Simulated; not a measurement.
# CoPS: one candidate structure, part 3 of 3

Aim: relax CoPS from this start, structure listed in a database for this formula (P2_13, No. 198), and see where it ends.

DFT PBEsol, scalar-relativistic, plane waves, PAW. Earlier steps stand in the parts before.

## 4. The relaxation

File input.yaml:

```yaml
crystal:
  lattice:
    - [5.3390377229, 0.0, 0.0]
    - [0.0, 5.3390377229, 0.0]
    - [0.0, 0.0, 5.3390377229]
  atoms:
    - { symbol: Co, position: [0.4989208926, 0.5010791074, 0.0010791074] }
    - { symbol: Co, position: [0.5010791074, 0.0010791074, 0.4989208926] }
    - { symbol: Co, position: [0.0010791074, 0.4989208926, 0.5010791074] }
    - { symbol: Co, position: [0.9989208926, 0.9989208926, 0.9989208926] }
    - { symbol: P, position: [0.8832020181, 0.1167979819, 0.6167979819] }
    - { symbol: P, position: [0.1167979819, 0.6167979819, 0.8832020181] }
    - { symbol: P, position: [0.6167979819, 0.8832020181, 0.1167979819] }
    - { symbol: P, position: [0.3832020181, 0.3832020181, 0.3832020181] }
    - { symbol: S, position: [0.1169964135, 0.8830035865, 0.3830035865] }
    - { symbol: S, position: [0.8830035865, 0.3830035865, 0.1169964135] }
    - { symbol: S, position: [0.3830035865, 0.1169964135, 0.8830035865] }
    - { symbol: S, position: [0.6169964135, 0.6169964135, 0.6169964135] }
basis:
  ecutwfc: 420
kpoints:
  mp_grid: { grid: [6, 6, 6] }
hamiltonian:
  xc: pbesol
scf:
  occupations: { method: gaussian, width: 0.02 }
output:
  forces: true
  stress: true
  eigenvalues: true
relax:
  adjacent_minimum: "off"
  f_tol: 0.01
  max_steps: 80
  cell: { stress_tol: 0.05 }
```

Command:

```console
$ dft run input.yaml --threads 1 --pin off --max-ram 2560MiB --backend cpu --events-out ev --progress --plain --runs-dir out
```

What it wrote:

```text
Warning: RAYON_NUM_THREADS=1 ignored (pool sized by the plan → 1); use --threads N
Engine: dft, aarch64-unknown-linux-gnu
Pseudopotentials: kind: paw
Pseudopotential: Co, paw, valence charge 17, recommended cutoff 420 eV (normal), Co.paw
Pseudopotential: P, paw, valence charge 5, recommended cutoff 420 eV (normal), P.paw
Pseudopotential: S, paw, valence charge 6, recommended cutoff 420 eV (normal), S.paw
Functional definition: PBEsol
  exchange = pbesol_x
  correlation = pbesol_c
Crystal: 12 atoms, lattice volume = 152.191 Å³
Basis set: ecut = 420 eV, 2945 PW (Γ), exchange–correlation on 72×72×72 points (8 copies of the dense FFT grid, shifted against one another)
Bands: 68, of which v1, the nominal top of the filled ones, is band 56 counted from 1 (55 counted from 0)
Symmetry: 12 space group operations
Space group: P213 (ITA 198), of the structure as read, at distance tolerance 5.3e-5 Å
k-points: 24 of 216 (time reversal used)
Non-local potential: Co, projectors of the file, l = 0: 3, l = 1: 2, l = 2: 3, l = 3: 1
Non-local potential: P, projectors of the file, l = 0: 2, l = 1: 2, l = 2: 2
Non-local potential: S, projectors of the file, l = 0: 2, l = 1: 2, l = 2: 2
PAW form: soft (Blöchl's): semilocal exchange-correlation on the pseudo side does not see the compensation charge
PAW frozen core: Co, regenerated for the run's functional, and the local potential with it (the file was generated under x = pbe(κ = 0.804, μ = 0.2195149727645171), c = pbe(β = 0.06672455060314922))
PAW frozen core: P, regenerated for the run's functional, and the local potential with it (the file was generated under x = pbe(κ = 0.804, μ = 0.2195149727645171), c = pbe(β = 0.06672455060314922))
PAW frozen core: S, regenerated for the run's functional, and the local potential with it (the file was generated under x = pbe(κ = 0.804, μ = 0.2195149727645171), c = pbe(β = 0.06672455060314922))
PAW one-centre angular grid: Co, 590 points (default); XC on 64 Gauss nodes
PAW one-centre angular grid: P, 110 points (default); XC on 64 Gauss nodes
PAW one-centre angular grid: S, 110 points (default); XC on 64 Gauss nodes
Initial density: superposition of atomic densities (neutral atoms: chi_scale 0, normalization atom), corrected by the library's trained network
Initial wavefunctions: pseudopotential atomic-orbital guess
Functional: x = pbesol(κ = 0.804, μ = 0.12345679012345678), c = pbesol(β = 0.046)
SCF iter   1: F=—  HF=-26880.308965 eV  |F-HF|=—  |Δ(HF+E_count)|=         —  Δρ=1.60e-2  dr2=2.27e-1  ethr=1.77e-3  ⟨swp⟩=6.8  Hψ=6696  notcnv=0  defer=2
preconditioner: auto → Resta (q_TF=auto, 2.592 Å⁻¹)  ε∞=13.1  [insulator: Δε(μ)=1.281 eV  Ē_g=7.724 eV  σ=0.020 eV  W_gap=1.00  n_scr=32 (ndim 8)  ℏωp=26.9 eV  f_vac=0.000  D(μ)=0.00/eV (n_scr^D=0)  ε∞_Penn≈13.1]
SCF iter   2: F=—  HF=-26880.272655 eV  |F-HF|=—  |Δ(HF+E_count)|=   3.63e-2  Δρ=4.93e-3  dr2=2.56e-2  ethr=2.03e-4  ⟨swp⟩=2.7  Hψ=2589  notcnv=0  defer=128
SCF iter   3: F=—  HF=-26880.268380 eV  |F-HF|=—  |Δ(HF+E_count)|=   4.28e-3  Δρ=1.07e-3  dr2=1.66e-3  ethr=2.29e-5  ⟨swp⟩=2.5  Hψ=2540  notcnv=0  defer=128
SCF iter   4: F=—  HF=-26880.267987 eV  |F-HF|=—  |Δ(HF+E_count)|=   3.93e-4  Δρ=2.78e-4  dr2=1.44e-4  ethr=1.48e-6  ⟨swp⟩=2.0  Hψ=2482  notcnv=0  defer=128
SCF iter   5: F=—  HF=-26880.267960 eV  |F-HF|=—  |Δ(HF+E_count)|=   2.65e-5  Δρ=1.03e-4  dr2=1.12e-5  ethr=1.28e-7  ⟨swp⟩=2.0  Hψ=2455  notcnv=0  defer=128
SCF iter   6: F=—  HF=-26880.267626 eV  |F-HF|=—  |Δ(HF+E_count)|=   3.34e-4  Δρ=4.58e-5  dr2=2.08e-6  ethr=9.97e-9  ⟨swp⟩=2.6  Hψ=2583  notcnv=0  defer=128
SCF iter   7: F=-26880.267626 eV  HF=-26880.267626 eV  |F-HF|=2.02e-8  |Δ(HF+E_count)|=   8.79e-8  Δρ=6.26e-6  dr2=4.42e-8  ethr=8.93e-11  ⟨swp⟩=8.3  Hψ=7910  notcnv=0
SCF 1 converged in 7 iterations: F = -26880.267626 eV  dr2 = 4.42e-8
relax step   1: F+E_penalty+E_count = -26880.26762578 eV  Δ(F+E_penalty+E_count) = +0.000e0 eV  max|allowed force component| = 2.167e-2 eV/Å  Δτ_max = 0.0000 Å  P = +0.308 GPa  Ω = 152.191 Å³  (7 SCF iters, dr2 threshold 1.00e-7 eV, accepted)
Crystal: 12 atoms, lattice volume = 152.346 Å³
Initial density: handed on by an earlier stage of this run
Initial wavefunctions: those handed on with the density
iter 1 solved again at ethr=6.03e-8 eV; its pass at ethr=3.10e-3 eV (dr2=6.75e-5 eV) is discarded
SCF iter   1: F=—  HF=-26880.268343 eV  |F-HF|=—  |Δ(HF+E_count)|=         —  Δρ=3.25e-4  dr2=6.87e-5  ethr=6.03e-8  ⟨swp⟩=2.2  Hψ=6448  notcnv=0
preconditioner: auto → Resta (q_TF=auto, 2.592 Å⁻¹)  ε∞=13.2  [insulator: Δε(μ)=1.215 eV  Ē_g=7.707 eV  σ=0.020 eV  W_gap=1.00  n_scr=32 (ndim 8)  ℏωp=26.9 eV  f_vac=0.000  D(μ)=0.00/eV (n_scr^D=0)  ε∞_Penn≈13.2]
SCF iter   2: F=—  HF=-26880.267939 eV  |F-HF|=—  |Δ(HF+E_count)|=   4.04e-4  Δρ=1.87e-4  dr2=2.63e-5  ethr=6.03e-8  ⟨swp⟩=1.0  Hψ=1632  notcnv=0
SCF iter   3: F=—  HF=-26880.267936 eV  |F-HF|=—  |Δ(HF+E_count)|=   3.59e-6  Δρ=1.84e-5  dr2=2.68e-7  ethr=2.35e-8  ⟨swp⟩=1.0  Hψ=1632  notcnv=0
iter 4 did not close the SCF: its close was put off for the readings that it lacked (scf_convergence_deferred on its scf_iter line)
SCF iter   4: F=-26880.267936 eV  HF=-26880.267936 eV  |F-HF|=3.32e-8  |Δ(HF+E_count)|=   3.21e-8  Δρ=6.40e-6  dr2=6.17e-8  ethr=2.39e-10  ⟨swp⟩=2.0  Hψ=2976  notcnv=0
iter 5 did not close the SCF: its close was put off for the readings that it lacked (scf_convergence_deferred on its scf_iter line)
SCF iter   5: F=-26880.267936 eV  HF=-26880.267936 eV  |F-HF|=1.48e-8  |Δ(HF+E_count)|=   3.68e-9  Δρ=4.06e-6  dr2=1.60e-8  ethr=5.51e-11  ⟨swp⟩=2.9  Hψ=2904  notcnv=0
SCF iter   6: F=-26880.267936 eV  HF=-26880.267936 eV  |F-HF|=6.11e-10  |Δ(HF+E_count)|=   1.25e-9  Δρ=6.78e-7  dr2=3.59e-10  ethr=1.43e-11  ⟨swp⟩=2.3  Hψ=4505  notcnv=0
SCF 2 converged in 6 iterations: F = -26880.267936 eV  dr2 = 3.59e-10
relax step   2: F+E_penalty+E_count = -26880.26793570 eV  Δ(F+E_penalty+E_count) = -3.099e-4 eV  max|allowed force component| = 6.899e-3 eV/Å  Δτ_max = 0.0034 Å  P = +0.104 GPa  Ω = 152.346 Å³  energy of the carried Pulay correction = -7.736e-5 eV  (6 SCF iters, dr2 threshold 2.37e-7 eV, accepted)
Crystal: 12 atoms, lattice volume = 152.417 Å³
iter 1 solved again at ethr=2.02e-8 eV; its pass at ethr=3.10e-3 eV (dr2=2.26e-5 eV) is discarded
SCF iter   1: F=—  HF=-26880.268356 eV  |F-HF|=—  |Δ(HF+E_count)|=         —  Δρ=1.51e-4  dr2=2.20e-5  ethr=2.02e-8  ⟨swp⟩=2.0  Hψ=6327  notcnv=0
preconditioner: auto → Resta (q_TF=auto, 2.592 Å⁻¹)  ε∞=13.2  [insulator: Δε(μ)=1.214 eV  Ē_g=7.704 eV  σ=0.020 eV  W_gap=1.00  n_scr=32 (ndim 8)  ℏωp=26.9 eV  f_vac=0.000  D(μ)=0.00/eV (n_scr^D=0)  ε∞_Penn≈13.2]
SCF iter   2: F=—  HF=-26880.267959 eV  |F-HF|=—  |Δ(HF+E_count)|=   3.98e-4  Δρ=8.29e-5  dr2=8.34e-6  ethr=1.96e-8  ⟨swp⟩=1.0  Hψ=1632  notcnv=0
SCF iter   3: F=—  HF=-26880.267956 eV  |F-HF|=—  |Δ(HF+E_count)|=   2.29e-6  Δρ=9.09e-6  dr2=1.64e-7  ethr=7.45e-9  ⟨swp⟩=2.0  Hψ=2224  notcnv=0
iter 4 did not close the SCF: its close was put off for the readings that it lacked (scf_convergence_deferred on its scf_iter line)
SCF iter   4: F=-26880.267956 eV  HF=-26880.267956 eV  |F-HF|=7.70e-9  |Δ(HF+E_count)|=   4.87e-8  Δρ=3.30e-6  dr2=1.34e-8  ethr=1.47e-10  ⟨swp⟩=2.0  Hψ=2428  notcnv=0
iter 5 did not close the SCF: its close was put off for the readings that it lacked (scf_convergence_deferred on its scf_iter line)
SCF iter   5: F=-26880.267956 eV  HF=-26880.267956 eV  |F-HF|=6.57e-9  |Δ(HF+E_count)|=  2.44e-10  Δρ=2.50e-6  dr2=6.50e-9  ethr=1.19e-11  ⟨swp⟩=2.0  Hψ=2522  notcnv=0
SCF iter   6: F=-26880.267956 eV  HF=-26880.267956 eV  |F-HF|=2.18e-11  |Δ(HF+E_count)|=  6.51e-10  Δρ=2.21e-7  dr2=4.90e-11  ethr=5.80e-12  ⟨swp⟩=2.0  Hψ=4946  notcnv=0
SCF 3 converged in 6 iterations: F = -26880.267956 eV  dr2 = 4.90e-11
relax step   3: F+E_penalty+E_count = -26880.26795639 eV  Δ(F+E_penalty+E_count) = -2.069e-5 eV  max|allowed force component| = 1.978e-3 eV/Å  Δτ_max = 0.0009 Å  P = +0.014 GPa  Ω = 152.417 Å³  energy of the carried Pulay correction = -1.127e-4 eV  (6 SCF iters, dr2 threshold 2.70e-8 eV, accepted)
Initial wavefunctions: pseudopotential atomic-orbital guess (no wavefunctions were taken with the density)
iter 1 solved again at ethr=1.22e-6 eV; its pass at ethr=3.10e-3 eV (dr2=1.37e-3 eV) is discarded
SCF iter   1: F=—  HF=-26880.268428 eV  |F-HF|=—  |Δ(HF+E_count)|=         —  Δρ=4.57e-6  dr2=5.09e-9  ethr=1.22e-6  ⟨swp⟩=3.0  Hψ=11135  notcnv=0
eigensolver tolerance schedule: the retry pair's looser diagonalisation over-reported the residual by 269097.11 of it (diagonalisation noise at an unbounded share of the residual, at the tolerance the schedule requests for it); recorded, not acted on — ethr = c·dr2/N_el stays at c = 1.0e-1
SCF iter   2: F=—  HF=-26880.268070 eV  |F-HF|=—  |Δ(HF+E_count)|=   3.58e-4  Δρ=5.28e-6  dr2=1.73e-8  ethr=4.55e-12  ⟨swp⟩=3.5  Hψ=4004  notcnv=0
SCF iter   3: F=—  HF=-26880.268070 eV  |F-HF|=—  |Δ(HF+E_count)|=   2.32e-9  Δρ=1.03e-6  dr2=9.39e-10  ethr=4.55e-12  ⟨swp⟩=2.0  Hψ=1728  notcnv=0
iter 4 did not close the SCF: its close was put off for the readings that it lacked (scf_convergence_deferred on its scf_iter line)
SCF iter   4: F=-26880.268070 eV  HF=-26880.268070 eV  |F-HF|=1.82e-11  |Δ(HF+E_count)|=  4.44e-10  Δρ=1.27e-7  dr2=1.20e-11  ethr=1.00e-12  ⟨swp⟩=2.0  Hψ=2159  notcnv=0
iter 5 did not close the SCF: its close was put off for the readings that it lacked (scf_convergence_deferred on its scf_iter line)
SCF iter   5: F=-26880.268070 eV  HF=-26880.268070 eV  |F-HF|=7.28e-12  |Δ(HF+E_count)|=  1.82e-11  Δρ=8.74e-8  dr2=8.82e-12  ethr=1.00e-12  ⟨swp⟩=1.0  Hψ=1632  notcnv=0
iter 6 did not close the SCF: its close was put off for the readings that it lacked (scf_convergence_deferred on its scf_iter line)
SCF iter   6: F=-26880.268070 eV  HF=-26880.268070 eV  |F-HF|=1.09e-11  |Δ(HF+E_count)|=  3.64e-12  Δρ=1.64e-8  dr2=4.47e-13  ethr=1.00e-12  ⟨swp⟩=1.0  Hψ=1632  notcnv=0
iter 7 did not close the SCF: its close was put off for the readings that it lacked (scf_convergence_deferred on its scf_iter line)
SCF iter   7: F=-26880.268070 eV  HF=-26880.268070 eV  |F-HF|=1.09e-11  |Δ(HF+E_count)|=  3.64e-12  Δρ=4.20e-9  dr2=1.62e-14  ethr=1.00e-12  ⟨swp⟩=1.0  Hψ=1632  notcnv=0
SCF iter   8: F=-26880.268070 eV  HF=-26880.268070 eV  |F-HF|=0.00e0  |Δ(HF+E_count)|=    0.00e0  Δρ=9.93e-10  dr2=8.88e-16  ethr=1.00e-12  ⟨swp⟩=1.0  Hψ=3360  notcnv=0
SCF 4 converged in 8 iterations: F = -26880.268070 eV  dr2 = 8.88e-16
relax step   4: F+E_penalty+E_count = -26880.26806990 eV  Δ(F+E_penalty+E_count) = -1.135e-4 eV  max|allowed force component| = 1.980e-3 eV/Å  Δτ_max = 0.0000 Å  P = +0.015 GPa  Ω = 152.417 Å³  stress off target by 1.51e-2 GPa  SCF on the basis re-selected at this cell (its energy is not comparable with the rows above)  (8 SCF iters)
basis re-selected at this cell: Δ(F+E_penalty+E_count) = -1.135e-4 eV, ΔP = +0.001 GPa vs the last step (what re-selecting the basis moved, of the pressure what is left beyond the Pulay correction that the steps carried, after the strain that the cell walked since its last selection, with what the two solves' SCF thresholds leave and, on support functions, any second-order correction that the steps lacked; it is no measure of the basis error at this ecutwfc). This SCF's stress stands 1.51e-2 GPa from its target on what of the cell is left free (relax.cell.stress_tol is 5.00e-2 GPa) and its largest allowed force component is 1.98e-3 eV/Å (relax.f_tol is 1.00e-2 eV/Å): within both
SCF converged after 8 iterations
Free energy (F): -26880.268070 eV
Harris-Foulkes:  -26880.268070 eV  (|F-HF|=0.00e0)
Internal energy: -26880.268070 eV  (E = F + TS)
E sigma→0 (E₀):  -26880.268070 eV
Fermi energy:    13.484728 eV
--- Per-component energies (eV) ---
  E_band       = -1065.236376
  E_kinetic    = 2560.492040
  E_local      = -15805.518453  (includes V_loc(G=0)·N_el)
  E_nonlocal   = 2059.592364
  E_hartree    = 6772.521905
  E_xc         = -1276.216733
  E_vxc        = -1432.959282  (∫ρ·V_xc dr)
  E_paw        = -10478.737257  (= ΣΔE_a)
  E_vpaw       = -1991.887080  (= ΣTr[D̂ρ^β])
  E_aug_tail   = 0.000222  (compensation charges beyond the density's cutoff)
  E_ewald      = -10713.588016
  E_core_change = 1.185858  (= ΣΔE_core)
  E_smearing   = -0.000000  (= −TS)
  E_closure    = 0.000000  (closes the sum)
  Σ components = -26880.268070   (vs F -26880.268070, Δ=0.00e0)
--- Forces (eV/Å), atoms counted from 1 ---
  atom   1  Co     0.00101625    -0.00101625    -0.00101625
  atom   2  Co    -0.00101625    -0.00101625     0.00101625
  atom   3  Co    -0.00101625     0.00101625    -0.00101625
  atom   4  Co     0.00101625     0.00101625     0.00101625
  atom   5  P     -0.00198022     0.00198022     0.00198022
  atom   6  P      0.00198022     0.00198022    -0.00198022
  atom   7  P      0.00198022    -0.00198022     0.00198022
  atom   8  P     -0.00198022    -0.00198022    -0.00198022
  atom   9  S      0.00129148    -0.00129148    -0.00129148
  atom  10  S     -0.00129148    -0.00129148     0.00129148
  atom  11  S     -0.00129148     0.00129148    -0.00129148
  atom  12  S      0.00129148     0.00129148     0.00129148
  max |Σ_I F_I| component: 1.52e-16 eV/Å
--- Stress (GPa, compression-positive) ---
        0.015052       0.000000       0.000000
        0.000000       0.015052       0.000000
        0.000000       0.000000       0.015052
  P = ⅓ Tr σ = 0.0151 GPa (0.151 kbar)
--- Band table (eV; the first three rows and the last of 24) ---
  k-point 0: bands = ["-81.3703", "-81.3703", "-81.3703", "-81.3703", "-44.8721", "-44.8721", "-44.8721", "-44.8712", "-44.8712", "-44.8706", "-44.8706", "-44.8706", "-44.6701", "-44.6700", "-44.6700", "-44.6700", "-3.1838", "-0.8624", "-0.8624", "-0.8624", "2.7310", "2.7310", "2.7310", "4.5035", "6.7715", "6.7715", "6.7715", "7.6748", "7.6748", "7.6748", "8.2544", "8.2544", "8.4431", "8.4431", "8.4431", "9.2714", "9.5635", "9.5635", "9.5635", "9.8736", "9.8736", "11.2755", "11.2755", "11.2755", "11.6477", "11.6477", "11.6477", "11.7854", "11.7854", "11.9327", "11.9327", "11.9327", "12.0942", "12.0942", "12.0942", "12.1677", "14.1541", "14.1541", "14.1541", "14.5060", "16.3906", "16.3906", "16.3906", "17.5834", "17.5834", "18.1584", "18.1584", "18.1584"]
  k-point 1: bands = ["-81.3703", "-81.3703", "-81.3703", "-81.3703", "-44.8720", "-44.8720", "-44.8720", "-44.8712", "-44.8711", "-44.8707", "-44.8707", "-44.8707", "-44.6701", "-44.6701", "-44.6700", "-44.6700", "-3.0746", "-1.1802", "-0.8287", "-0.7280", "2.4589", "2.7891", "3.1636", "4.2102", "6.4350", "6.6419", "6.7767", "7.2841", "7.5845", "7.8938", "8.1031", "8.4357", "8.6023", "8.6268", "8.7503", "9.0697", "9.5075", "9.6010", "9.9195", "10.0135", "10.1778", "10.9469", "10.9720", "11.3867", "11.6859", "11.7217", "11.7889", "11.9010", "11.9250", "11.9302", "11.9307", "11.9677", "12.1147", "12.1159", "12.2793", "12.3515", "14.1005", "14.1472", "14.2740", "14.7506", "16.3238", "16.4182", "16.4909", "16.7006", "17.4318", "17.9551", "17.9817", "18.1521"]
  k-point 2: bands = ["-81.3703", "-81.3703", "-81.3703", "-81.3703", "-44.8719", "-44.8719", "-44.8718", "-44.8714", "-44.8710", "-44.8709", "-44.8709", "-44.8708", "-44.6701", "-44.6701", "-44.6700", "-44.6700", "-2.7584", "-1.7001", "-0.7499", "-0.6722", "2.4734", "2.8811", "3.4845", "3.7063", "6.1889", "6.2857", "6.4414", "7.2662", "7.2764", "7.5971", "8.4552", "8.4836", "8.6152", "8.7551", "9.0974", "9.4620", "9.7000", "9.7431", "10.0641", "10.5405", "10.5460", "10.5803", "11.1018", "11.4138", "11.6029", "11.6711", "11.7795", "11.8550", "11.9144", "11.9635", "12.0815", "12.1063", "12.2234", "12.2604", "12.4874", "12.6577", "14.1366", "14.3564", "14.5942", "15.0840", "15.5242", "16.1095", "16.5365", "16.7542", "17.1072", "17.4384", "17.7437", "18.0215"]
  k-point 23: bands = ["-81.3703", "-81.3703", "-81.3703", "-81.3703", "-44.8720", "-44.8720", "-44.8720", "-44.8720", "-44.8706", "-44.8706", "-44.8706", "-44.8706", "-44.6701", "-44.6701", "-44.6701", "-44.6701", "-1.3252", "-1.3252", "-1.3252", "-1.3252", "2.1280", "2.1280", "2.1280", "2.1280", "7.0939", "7.0939", "7.0939", "7.0939", "8.6404", "8.6404", "8.6404", "8.6404", "8.7542", "8.7542", "8.7542", "8.7542", "11.2640", "11.2640", "11.2640", "11.2640", "11.3829", "11.3829", "11.3829", "11.3829", "11.5457", "11.5457", "11.5457", "11.5457", "11.8737", "11.8737", "11.8737", "11.8737", "11.9938", "11.9938", "11.9938", "11.9938", "14.2740", "14.2740", "14.2740", "14.2740", "15.5172", "15.5172", "15.5172", "15.5172", "16.9689", "16.9689", "16.9689", "16.9689"]
--- Relaxed structure (3 steps of the walk, 3 accepted, 1 SCFs on fresh bases) ---
  F+E_penalty+E_count = -26880.26806990 eV   max|allowed force component| = 1.980e-3 eV/Å   (the final SCF, on the basis selected at the relaxed cell)
  cell:  # Å, volume = 152.4168 Å³
    - [5.341676964237723, 6.419766481290786e-34, -1.2197556314452493e-33]
    - [6.419766481290786e-34, 5.341676964237723, 6.419766481290786e-35]
    - [-1.2839532962581571e-33, 6.419766481290786e-35, 5.341676964237723]
  atoms:
    - { symbol: Co, position: [0.49891391577589095, 0.5010860842241089, 0.0010860842241089419] }
    - { symbol: Co, position: [0.5010860842241089, 0.0010860842241089419, 0.49891391577589095] }
    - { symbol: Co, position: [0.0010860842241089419, 0.49891391577589095, 0.5010860842241089] }
    - { symbol: Co, position: [0.9989139157758912, 0.9989139157758912, 0.9989139157758912] }
    - { symbol: P, position: [0.8834140373250042, 0.11658596267499582, 0.6165859626749958] }
    - { symbol: P, position: [0.11658596267499582, 0.6165859626749958, 0.8834140373250042] }
    - { symbol: P, position: [0.6165859626749958, 0.8834140373250042, 0.11658596267499582] }
    - { symbol: P, position: [0.3834140373250042, 0.3834140373250042, 0.3834140373250042] }
    - { symbol: S, position: [0.1172955707428484, 0.8827044292571518, 0.3827044292571515] }
    - { symbol: S, position: [0.8827044292571518, 0.3827044292571515, 0.1172955707428484] }
    - { symbol: S, position: [0.3827044292571515, 0.1172955707428484, 0.8827044292571518] }
    - { symbol: S, position: [0.6172955707428485, 0.6172955707428485, 0.6172955707428485] }
```

It took 2 min on 1 thread of Arm Neoverse V1, shared host; peak memory 0.49 GiB.

Relaxation path:

```
step  E - E(step 1) (eV/cell)  largest force component (eV/Å)  pressure (GPa)  volume (Å³)
   1                   0.0000                          0.0217            0.31       152.19
   2                  -0.0003                          0.0069            0.10       152.35
   3                  -0.0003                          0.0020            0.01       152.42
   4                  -0.0004                          0.0020            0.02       152.42
```

Step 1 is the start. Step 4 repeats the geometry before it on a plane-wave basis chosen anew for that cell, so its energy need not be comparable with the rows above.

|  | before | after | change |
| --- | --- | --- | --- |
| a (Å) | 5.339 | 5.342 | 0.0 % |
| b (Å) | 5.339 | 5.342 | 0.0 % |
| c (Å) | 5.339 | 5.342 | 0.0 % |
| volume (Å³/atom) | 12.68 | 12.70 | +0.1 % |
| shortest distance (Å) | 2.162 | 2.164 | +0.1 % |
| space group (0.01 Å) | P2_13 | P2_13 | same |

Forces and stress were held to the start's 12 operations: a distortion of lower symmetry was not tested.

## 5. Results

What follows sums up all 3 parts. Changes of volume or cell count from the first structure of part 1.

Formation energies count from the elements, computed with the same settings in runs not shown here.

```
                          quantity                                                                      value
                              cell  a = 5.342 Å, b = 5.342 Å, c = 5.342 Å, α = 90.00°, β = 90.00°, γ = 90.00°
                       space group                                                            P2_13 (No. 198)
                            volume                                                              12.70 Å³/atom
                   gap on the mesh                                                                    1.21 eV
formation energy from the elements                                                             -0.716 eV/atom
```

What this shows: The space group stayed P2_13, and from the first guess the volume went from 13.13 to 12.70 Å³/atom. With -0.72 eV/atom it lies under the elements, which doesn't yet make it stable against other compounds of them.

The gaps are Kohn-Sham values of a semilocal functional, not quasiparticle or optical gaps. Such gaps usually fall short of the measured ones.
